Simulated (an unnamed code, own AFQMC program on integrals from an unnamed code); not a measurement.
# WF (quartet): AFQMC on the coupled-cluster ladder at distance W1–F2 = 1.838 Å, def2-SVP

Aim: compute WF (quartet) with auxiliary-field quantum Monte Carlo on the same integrals as coupled cluster, and set the energies side by side.

Program: unnamed code, Gaussian basis, and an in-house AFQMC program on its integrals; all values are calculated. Level of theory: def2-SVP, frozen cores. These are calculated values, not measurements.

Plan: PBE (unrestricted); r2SCAN (unrestricted); PBE0 (unrestricted); B3LYP (unrestricted); wB97M-V (unrestricted); B2PLYP (unrestricted); CCSD(T) on UHF; Phaseless AFQMC, CISD trial on UHF; Phaseless AFQMC, single-determinant trial on UHF; CCSD(T) on ROHF; Phaseless AFQMC, CISD trial on ROHF; Phaseless AFQMC, single-determinant trial on ROHF; Free-projection AFQMC, CISD trial on ROHF.

5 further runs of the same task are left out: 1 for a known fault of the program, 4 that didn't finish. Runs told in other sessions of the task aren't counted.

### Step 1. The geometry

The geometry derives from a PBE0/def2-TZVP stationary point (not a proven minimum). One bond is set to the value named and the two fragments are kept rigid. No spin-orbit coupling is included. Elements past krypton take def2 core potentials.

2 atoms, charge 0, spin multiplicity 4.

Atoms are counted from 1 here; the program's logs count them from 0.

Bond lengths: W1–F2 1.838 Å.

### Step 2. PBE (unrestricted)

in.yaml reads:

```yaml
crystal:
  periodic: [false, false, false]
  atoms:
    - {symbol: W, position_ang: [0.000000, 0.000000, 0.000000]}
    - {symbol: F, position_ang: [0.000000, 0.000000, 1.838237]}
basis:
  gaussian: {orbitals: def2-SVP}
magnetization: {spin_polarized: true, initial_magnetization: 3}
hamiltonian: {xc: {name: PBE}}
output: {orbitals: {seedname: orbitals}}
```

Command:

```bash
dft run in.yaml --threads 1 --pin off --events-out ev --progress --plain --max-ram 1382MiB
```

The program printed:

```text
Functional definition: PBE
  name "PBE"
  cite "Perdew, Burke & Ernzerhof, Phys. Rev. Lett. 77, 3865 (1996) doi:10.1103/PhysRevLett.77.3865"
  parent pbe
  parameter kappa = 0.804
  parameter beta = 0.06672455060314922
  exchange = pbe_x(kappa = kappa, mu = beta*pi^2/3)
  correlation = pbe_c(beta = beta)
455 factors; their error is unknown
mean field evaluation 1: about -4534.2064 eV, gradient 1.9e1 eV
mean field evaluation 2: about -4517.1007 eV, gradient 7.5e1 eV
mean field evaluation 4: about -4535.5678 eV, gradient 7.0e0 eV
mean field evaluation 8: about -4535.7749 eV, gradient 1.3e-1 eV
mean field evaluation 16: about -4535.7945 eV, gradient 5.0e-1 eV
mean field evaluation 32: about -4535.8091 eV, gradient 1.6e-2 eV
mean field evaluation 64: about -4535.2288 eV, gradient 4.3e-1 eV
mean field evaluation 96: about -4535.5148 eV, gradient 1.7e0 eV
mean field evaluation 128: about -4535.3550 eV, gradient 3.3e0 eV
mean field evaluation 160: about -4535.8131 eV, gradient 1.4e-5 eV
mean field -4535.81312884 eV, -166.6880580002 hartree, gradient 1.4e-5 eV, S^2 4.090868; 17 other end points of the search recorded, 0 dependent functions left out
reference -4535.81316410 eV, -166.6880592959 hartree; 13, 10 occupied and 33, 36 virtual orbitals, 455 factors
Total energy: -4535.81316410 eV, -166.6880592959 hartree
```

Wall time 9.5 s (1 thread of Intel Xeon 6975P-C (Granite Rapids), shared host).

From the report: ⟨S²⟩ of the determinant 4.091 (pure quartet: 3.75).

### Step 3. r2SCAN (unrestricted)

Edit in.yaml of step 2 so:

```diff
@@ -8,3 +8,2 @@
 magnetization: {spin_polarized: true, initial_magnetization: 3}
-hamiltonian: {xc: {name: PBE}}
-output: {orbitals: {seedname: orbitals}}
+hamiltonian: {xc: {name: r2SCAN}}
```

Same command.

The program printed, cut to the lines that bear on the results:

```text
Functional definition: r2SCAN
  name "r2SCAN"
  cite "Furness, Kaplan, Ning, Perdew & Sun, J. Phys. Chem. Lett. 11, 8208 (2020) doi:10.1021/acs.jpclett.0c02405"
  cite "Furness, Kaplan, Ning, Perdew & Sun, J. Phys. Chem. Lett. 11, 9248 (2020) doi:10.1021/acs.jpclett.0c03077"
  parent r2scan
[...]
455 factors; their error is unknown
[...]
mean field -4537.23086204 eV, -166.7401587343 hartree, gradient 3.1e-5 eV, S^2 4.390943; 18 other end points of the search recorded, 0 dependent functions left out
reference -4537.23088442 eV, -166.7401595569 hartree; 13, 10 occupied and 33, 36 virtual orbitals, 455 factors
Total energy: -4537.23088442 eV, -166.7401595569 hartree
```

Wall time 17 s (1 thread of Intel Xeon 6975P-C (Granite Rapids), shared host).

From the report: ⟨S²⟩ of the determinant 4.391 (pure quartet: 3.75). The determinant of r2SCAN (⟨S²⟩ 4.39) is far from a pure spin state, so its energy mixes those of several spin states; that is harmless only where they are near-degenerate.

### Step 4. PBE0 (unrestricted)

Edit in.yaml of step 3 so:

```diff
@@ -8,2 +8,3 @@
 magnetization: {spin_polarized: true, initial_magnetization: 3}
-hamiltonian: {xc: {name: r2SCAN}}
+hamiltonian: {xc: {name: PBE0}}
+output: {orbitals: {seedname: orbitals}}
```

The command is unchanged.

The program printed, cut to the lines that bear on the results:

```text
Functional definition: PBE0
  name "PBE0"
  cite "Adamo & Barone, J. Chem. Phys. 110, 6158 (1999) doi:10.1063/1.478522"
  cite "Perdew, Burke & Ernzerhof, Phys. Rev. Lett. 77, 3865 (1996) doi:10.1103/PhysRevLett.77.3865"
  parent pbe
[...]
443 factors; integrals over basis functions are off by at most 1.0e-3 eV
[...]
mean field -4534.43239229 eV, -166.6373168680 hartree, gradient 2.1e-5 eV, S^2 4.168383; 11 other end points of the search recorded, 0 dependent functions left out
reference -4534.43241937 eV, -166.6373178630 hartree; 13, 10 occupied and 33, 36 virtual orbitals, 443 factors
Total energy: -4534.43241937 eV, -166.6373178630 hartree
```

Run time: 5.5 s. Hardware: 1 thread of Intel Xeon 6975P-C (Granite Rapids), shared host.

From the report: ⟨S²⟩ of the determinant 4.168 (pure quartet: 3.75).

### Step 5. B3LYP (unrestricted)

Edit in.yaml of step 4 so:

```diff
@@ -8,3 +8,2 @@
 magnetization: {spin_polarized: true, initial_magnetization: 3}
-hamiltonian: {xc: {name: PBE0}}
-output: {orbitals: {seedname: orbitals}}
+hamiltonian: {xc: {name: B3LYP}}
```

Same command.

The program printed, cut to the lines that bear on the results:

```text
Functional definition: B3LYP
  name "B3LYP"
  cite "Stephens, Devlin, Chabalowski & Frisch, J. Phys. Chem. 98, 11623 (1994) doi:10.1021/j100096a001"
  cite "Becke, Phys. Rev. A 38, 3098 (1988) doi:10.1103/PhysRevA.38.3098"
  cite "Lee, Yang & Parr, Phys. Rev. B 37, 785 (1988) doi:10.1103/PhysRevB.37.785"
  cite "Vosko, Wilk & Nusair, Can. J. Phys. 58, 1200 (1980) doi:10.1139/p80-159"
[...]
443 factors; integrals over basis functions are off by at most 1.0e-3 eV
[...]
mean field -4538.06423858 eV, -166.7707847572 hartree, gradient 9.3e-6 eV, S^2 3.831351; 7 other end points of the search recorded, 0 dependent functions left out
reference -4538.06441573 eV, -166.7707912674 hartree; 13, 10 occupied and 33, 36 virtual orbitals, 443 factors
Total energy: -4538.06441573 eV, -166.7707912674 hartree
```

Run time: 3.9 s. Hardware: 1 thread of Intel Xeon 6975P-C (Granite Rapids), shared host.

From the report: ⟨S²⟩ of the determinant 3.831 (pure quartet: 3.75).

### Step 6. wB97M-V (unrestricted)

Edit in.yaml of step 5 so:

```diff
@@ -8,2 +8,3 @@
 magnetization: {spin_polarized: true, initial_magnetization: 3}
-hamiltonian: {xc: {name: B3LYP}}
+hamiltonian: {xc: {name: wB97M-V}}
+output: {orbitals: {seedname: orbitals}}
```

Same command.

The program printed, cut to the lines that bear on the results:

```text
Functional definition: wB97M-V
  name "wB97M-V"
  cite "Mardirossian & Head-Gordon, J. Chem. Phys. 144, 214110 (2016) doi:10.1063/1.4952647"
  cite "Becke, J. Chem. Phys. 107, 8554 (1997) doi:10.1063/1.475007"
  cite "Vydrov & Van Voorhis, J. Chem. Phys. 133, 244103 (2010) doi:10.1063/1.3521275"
  # Of w^i u^j: cxij and so on, Table III.
[...]
  gx(w, u) = 1 - cx + cx01*u + cx10*w
  gss(w, u) = css00 + css04*u^4 + css10*w + css20*w^2 + css43*w^4*u^3
  gos(w, u) = cos00 + cos10*w + (cos20 + cos21*u)*w^2 + (cos60 + cos61*u)*w^6
[...]
      + integral(e_c_pw_mod_opposite_spin*gos(b97_w_opposite, b97_u_opposite)) + vv10(b, c)
443 factors; integrals over basis functions are off by at most 1.0e-3 eV
97 factors; integrals over basis functions are off by at most 9.1e-4 eV
[...]
mean field -4534.27199105 eV, -166.6314222311 hartree, gradient 8.8e-6 eV, S^2 3.804727; 3 other end points of the search recorded, 0 dependent functions left out
reference -4534.27203104 eV, -166.6314237006 hartree; 13, 10 occupied and 33, 36 virtual orbitals, 443 factors
Total energy: -4534.27203104 eV, -166.6314237006 hartree
```

It took 11 s on 1 thread of Intel Xeon 6975P-C (Granite Rapids), shared host; peak memory 0.25 GiB.

From the report: ⟨S²⟩ of the determinant 3.805 (pure quartet: 3.75).

### Step 7. B2PLYP (unrestricted)

Edit in.yaml of step 6 so:

```diff
@@ -8,3 +8,3 @@
 magnetization: {spin_polarized: true, initial_magnetization: 3}
-hamiltonian: {xc: {name: wB97M-V}}
-output: {orbitals: {seedname: orbitals}}
+hamiltonian: {xc: {name: B2PLYP}}
+correlation: {electrons: outside_noble_gas}
```

The command is unchanged.

The program printed, cut to the lines that bear on the results:

```text
Functional definition: B2PLYP
  name "B2PLYP"
  cite "Grimme, J. Chem. Phys. 124, 034108 (2006) doi:10.1063/1.2148954"
  cite "Becke, Phys. Rev. A 38, 3098 (1988) doi:10.1103/PhysRevA.38.3098"
  cite "Lee, Yang & Parr, Phys. Rev. B 37, 785 (1988) doi:10.1103/PhysRevB.37.785"
[...]
443 factors; integrals over basis functions are off by at most 1.0e-3 eV
[...]
mean field -4527.22322255 eV, -166.3723847668 hartree, gradient 8.8e-6 eV, S^2 3.995869; 8 other end points of the search recorded, 0 dependent functions left out
5 core orbitals not correlated: weight in the atoms' cores, before any rotation towards them, 0.981 or more for the frozen orbitals, at most 0.017 for the correlated occupied ones
reference -4527.22333449 eV, -166.3723888804 hartree; 8, 5 occupied and 33, 36 virtual orbitals, 443 factors
second order -9.52467815 eV of doubles, -0.00000000 eV of singles
Total energy: -4529.79499759 eV, -166.4668957562 hartree
```

It took 7 s on 1 thread of Intel Xeon 6975P-C (Granite Rapids), shared host.

From the report: ⟨S²⟩ of the determinant 3.996 (pure quartet: 3.75).

### Step 8. CCSD(T) on UHF

Edit in.yaml of step 7 so:

```diff
@@ -8,3 +8,2 @@
 magnetization: {spin_polarized: true, initial_magnetization: 3}
-hamiltonian: {xc: {name: B2PLYP}}
-correlation: {electrons: outside_noble_gas}
+correlation: {method: ccsd_t, electrons: outside_noble_gas, hamiltonian_folder: ham}
```

The command is unchanged.

The program printed, cut to the lines that bear on the results:

```text
Functional definition: HF
  name "HF"
  cite "Fock, Z. Phys. 61, 126 (1930) doi:10.1007/BF01340294"
  parent pbe
[...]
443 factors; integrals over basis functions are off by at most 1.0e-3 eV
[...]
mean field -4509.03441085 eV, -165.7039582654 hartree, gradient 6.2e-6 eV, S^2 4.240997; 33 other end points of the search recorded, 0 dependent functions left out
determinant -4509.03441085 eV, -165.7039582654 hartree, with singles and doubles -4516.79886113 eV, -165.9892965501 hartree
determinant -4509.02900056 eV, -165.7037594410 hartree, with singles and doubles -4516.80049796 eV, -165.9893567026 hartree
determinant -4508.72189065 eV, -165.6924733601 hartree, with singles and doubles -4516.43984227 eV, -165.9761028506 hartree
determinant -4508.51733686 eV, -165.6849561469 hartree, with singles and doubles -4516.32379467 eV, -165.9718381800 hartree
[...]
determinant -4508.72189065 eV, -165.6924733601 hartree, with singles and doubles -4516.68841514 eV, -165.9852377352 hartree
determinant -4508.51733686 eV, -165.6849561469 hartree, with singles and doubles -4516.33792377 eV, -165.9723574148 hartree
[...]
5 core orbitals not correlated: weight in the atoms' cores, before any rotation towards them, 0.961 or more for the frozen orbitals, at most 0.036 for the correlated occupied ones
reference -4508.72189065 eV, -165.6924733601 hartree; 8, 5 occupied and 33, 36 virtual orbitals, 443 factors
second order -7.33883054 eV of doubles, -0.00000000 eV of singles
cycle   1  -7.96652536 eV  change   -8.7e-7 eV  update   3.6e-6
[...]
cycle   7  -7.96655207 eV  change   -5.9e-6 eV  update   1.4e-6
perturbative correction -0.62028821 eV, -0.0227951714 hartree
WARN: the results are in doubt because among natural orbitals the method converges to other amplitudes
Total energy: -4517.30873093 eV, -166.0080339200 hartree
In doubt: among natural orbitals the method converges to other amplitudes
```

Run time: 20 s. Hardware: 1 thread of Intel Xeon 6975P-C (Granite Rapids), shared host.

From the report: ⟨S²⟩ of the determinant 4.446 (pure quartet: 3.75); correlation -8.5868 eV; T1 0.082; largest double amplitude 0.29. The determinant of CCSD(T) (⟨S²⟩ 4.45) is far from a pure spin state, so its energy mixes those of several spin states; high orders of coupled cluster remove much of that, low ones don't. Mind the lines of doubt at the end of the log.

This run also writes the integrals to the folder ham.

### Step 9. Phaseless AFQMC, CISD trial on UHF

It reads the integrals that the CCSD(T) run on this determinant wrote.

Command:

```bash
afqmc ham --method phaseless --trial cisd --walkers 60 --populations 1 --least-time 40 --time-step 0.005 --steps-per-block 50 --equilibration-blocks 40 --max-blocks 300 --target-error 0.00043 --factor-cut 1e-05 --start spin_pure --seed 3255 --release-times 0.24,0.6,1.2,1.8,2.6 --release-step 0.04 --release-every 4 --taylor-order 6
```

The program printed:

```text
orbitals 41  electrons 8 5  factors 325 of 443
reference energy -165.69247336 Eh
CCSD correlation -0.29276538 Eh in 32 cycles, weight of the determinant in the CISD state 0.5392
energy of the start -166.126015 Eh
 block  time / (1/Eh)  mean weight  energy / Eh
     1     0.250  0.9962  -166.018668
     2     0.500  0.9954  -165.987301
     3     0.750  0.9991  -165.979166
     4     1.000  0.9996  -165.982454
     5     1.250  1.0008  -165.985195
     6     1.500  1.0001  -165.980453
     7     1.750  0.9972  -165.981082
     8     2.000  0.9984  -165.983698
     9     2.250  0.9989  -166.002375
    10     2.500  0.9983  -166.000593
    17     4.250  1.0011  -165.972667
    25     6.250  1.0027  -165.990577
    33     8.250  1.0008  -165.991831
    41    10.250  1.0000  -165.986682
    49    12.250  1.0004  -165.976512
    57    14.250  1.0029  -165.975104
    65    16.250  1.0006  -165.990630
    73    18.250  1.0000  -165.960669
    81    20.250  0.9997  -165.983158
    89    22.250  0.9990  -165.993170
    97    24.250  0.9953  -165.991775
   105    26.250  1.0020  -165.981661
   113    28.250  0.9988  -165.982288
   121    30.250  0.9969  -165.993623
   129    32.250  1.0032  -165.985839
   137    34.250  0.9984  -165.966315
   145    36.250  1.0012  -165.997716
   153    38.250  1.0002  -166.014039
   161    40.250  1.0006  -166.001891
   169    42.250  1.0016  -165.988010
   177    44.250  1.0015  -165.979969
   185    46.250  1.0014  -165.977865
   193    48.250  0.9989  -165.981685
   201    50.250  1.0012  -165.986578
   209    52.250  1.0004  -165.991159
   217    54.250  0.9997  -165.972810
   225    56.250  0.9948  -165.978809
   233    58.250  1.0021  -165.972795
   241    60.250  1.0011  -165.983913
   249    62.250  1.0011  -165.993889
   257    64.250  0.9988  -165.978001
   265    66.250  0.9996  -165.984309
   273    68.250  1.0019  -165.978585
   281    70.250  1.0036  -165.984248
   289    72.250  0.9978  -165.986474
   297    74.250  0.9999  -165.985733
   305    76.250  1.0022  -165.993522
   313    78.250  1.0043  -165.996424
   321    80.250  1.0011  -166.012212
   329    82.250  1.0021  -165.980711
   337    84.250  0.9989  -165.975288
blocks merged  error / Eh  count
     1  0.000612  300
     2  0.000700  150
     4  0.000777  75
     8  0.000905  37
    16  0.001186  18
    32  0.001086  9
released: time / (1/Eh)  energy / Eh  error  mean overlap
  0.24  -165.987319  0.001768  1.0079
  0.60  -165.985527  0.002208  1.0015
  1.20  -165.985095  0.001827  1.0148
  1.80  -165.987497  0.003579  1.0070
  2.60  -165.990263  0.004769  0.9610
energy -165.987337 +/- 0.001186 Eh
```

Energy -4516.7455 ± 0.0323 eV. The run doesn't count as converged. Caveats: constraint bias not in the error; error not settled; error above the target; other amplitudes.

### Step 10. Phaseless AFQMC, single-determinant trial on UHF

It reads the integrals that the CCSD(T) run on this determinant wrote.

Command:

```bash
afqmc ham --method phaseless --trial hf --walkers 120 --populations 1 --least-time 40 --time-step 0.005 --steps-per-block 20 --equilibration-blocks 160 --max-blocks 600 --target-error 0.00129 --factor-cut 1e-05 --start spin_pure --seed 8667 --taylor-order 6
```

The program printed:

```text
orbitals 41  electrons 8 5  factors 325 of 443
reference energy -165.69247336 Eh
CCSD correlation -0.29276538 Eh in 32 cycles, weight of the determinant in the CISD state 0.5392
energy of the start -165.692421 Eh
 block  time / (1/Eh)  mean weight  energy / Eh
     1     0.100  1.0010  -165.793140
     2     0.200  1.0050  -165.851455
     3     0.300  1.0035  -165.896640
     4     0.400  1.0016  -165.932438
     5     0.500  1.0016  -165.972341
     6     0.600  0.9988  -165.946098
     7     0.700  1.0016  -165.949517
     8     0.800  1.0001  -165.972832
     9     0.900  1.0003  -165.970237
    10     1.000  1.0005  -165.945133
    20     2.000  1.0005  -166.043388
    39     3.900  0.9997  -166.003993
    58     5.800  0.9984  -165.957098
    77     7.700  0.9974  -166.001737
    96     9.600  0.9989  -165.945184
   115    11.500  0.9987  -165.975379
   134    13.400  1.0007  -165.990312
   153    15.300  0.9988  -165.963172
   172    17.200  0.9991  -165.966510
   191    19.100  0.9980  -165.990527
   210    21.000  1.0004  -166.009221
   229    22.900  0.9988  -165.959316
   248    24.800  0.9976  -165.957107
   267    26.700  0.9976  -165.971304
   286    28.600  1.0001  -165.952127
   305    30.500  1.0005  -165.978751
   324    32.400  0.9993  -165.951832
   343    34.300  0.9999  -165.981589
   362    36.200  1.0014  -165.991717
   381    38.100  0.9994  -165.954046
   400    40.000  0.9989  -165.972102
   419    41.900  1.0015  -165.972344
   438    43.800  1.0000  -165.945802
   457    45.700  1.0008  -165.985522
   476    47.600  1.0002  -165.945247
   495    49.500  0.9992  -165.957123
   514    51.400  0.9983  -165.972463
   533    53.300  0.9990  -165.961832
   552    55.200  1.0000  -165.915777
   571    57.100  1.0002  -165.993182
   590    59.000  0.9979  -166.019127
   609    60.900  1.0008  -166.011551
   628    62.800  0.9977  -165.940233
   647    64.700  0.9998  -165.949143
   666    66.600  0.9996  -166.002131
   685    68.500  0.9932  -165.971371
   704    70.400  1.0005  -166.036984
   723    72.300  1.0028  -165.955389
   742    74.200  1.0006  -165.982362
blocks merged  error / Eh  count
     1  0.001145  600
     2  0.001485  300
     4  0.001867  150
     8  0.002295  75
    16  0.002602  37
    32  0.002784  18
    64  0.003328  9
energy -165.977502 +/- 0.002784 Eh
```

Energy -4516.4779 ± 0.0757 eV. Caveats: constraint bias not in the error; error above the target; other amplitudes.

### Step 11. CCSD(T) on ROHF

Edit in.yaml of step 8 so:

```diff
@@ -7,3 +7,3 @@
   gaussian: {orbitals: def2-SVP}
-magnetization: {spin_polarized: true, initial_magnetization: 3}
+magnetization: {spin_polarized: false, initial_magnetization: 3}
 correlation: {method: ccsd_t, electrons: outside_noble_gas, hamiltonian_folder: ham}
```

Command:

```bash
dft run in.yaml --threads 1 --pin off --events-out ev --progress --plain --max-ram 1382MiB
```

The program printed, cut to the lines that bear on the results:

```text
Functional definition: HF
  name "HF"
  cite "Fock, Z. Phys. 61, 126 (1930) doi:10.1007/BF01340294"
  parent pbe
[...]
443 factors; integrals over basis functions are off by at most 1.0e-3 eV
[...]
mean field -4508.61033241 eV, -165.6883736703 hartree, gradient 1.8e-6 eV, S^2 3.750000; 27 other end points of the search recorded, 0 dependent functions left out
[...]
determinant -4508.61033241 eV, -165.6883736703 hartree, with singles and doubles -4516.74550675 eV, -165.9873358131 hartree
determinant -4508.32832920 eV, -165.6780102434 hartree, with singles and doubles -4516.24048782 eV, -165.9687767098 hartree
determinant -4507.38951034 eV, -165.6435092867 hartree, with singles and doubles -4515.26926070 eV, -165.9330847714 hartree
determinant -4507.33952229 eV, -165.6416722595 hartree, with singles and doubles -4514.97658805 eV, -165.9223292498 hartree
[...]
determinant -4505.85992756 eV, -165.5872981563 hartree, with singles and doubles -4513.49946215 eV, -165.8680458743 hartree
determinant -4505.21658850 eV, -165.5636558820 hartree, with singles and doubles -4513.04503809 eV, -165.8513460981 hartree
determinant -4508.61033241 eV, -165.6883736703 hartree, with singles and doubles -4516.75858490 eV, -165.9878164263 hartree
determinant -4508.32832920 eV, -165.6780102434 hartree, with singles and doubles -4516.25538394 eV, -165.9693241321 hartree
5 core orbitals not correlated: weight in the atoms' cores, before any rotation towards them, 0.967 or more for the frozen orbitals, at most 0.030 for the correlated occupied ones
reference -4508.61033241 eV, -165.6883736703 hartree; 8, 5 occupied and 33, 36 virtual orbitals, 443 factors
second order -7.71229356 eV of doubles, -0.05979429 eV of singles
cycle   1  -8.14825963 eV  change   -7.1e-6 eV  update   5.6e-6
perturbative correction -0.25072506 eV, -0.0092139761 hartree
Total energy: -4517.00931710 eV, -165.9970306647 hartree
```

It took 13 s on 1 thread of Intel Xeon 6975P-C (Granite Rapids), shared host.

From the report: correlation -8.3990 eV; T1 0.042; largest double amplitude 0.10.

This run also writes the integrals to the folder ham.

[end of part 1 of 2]
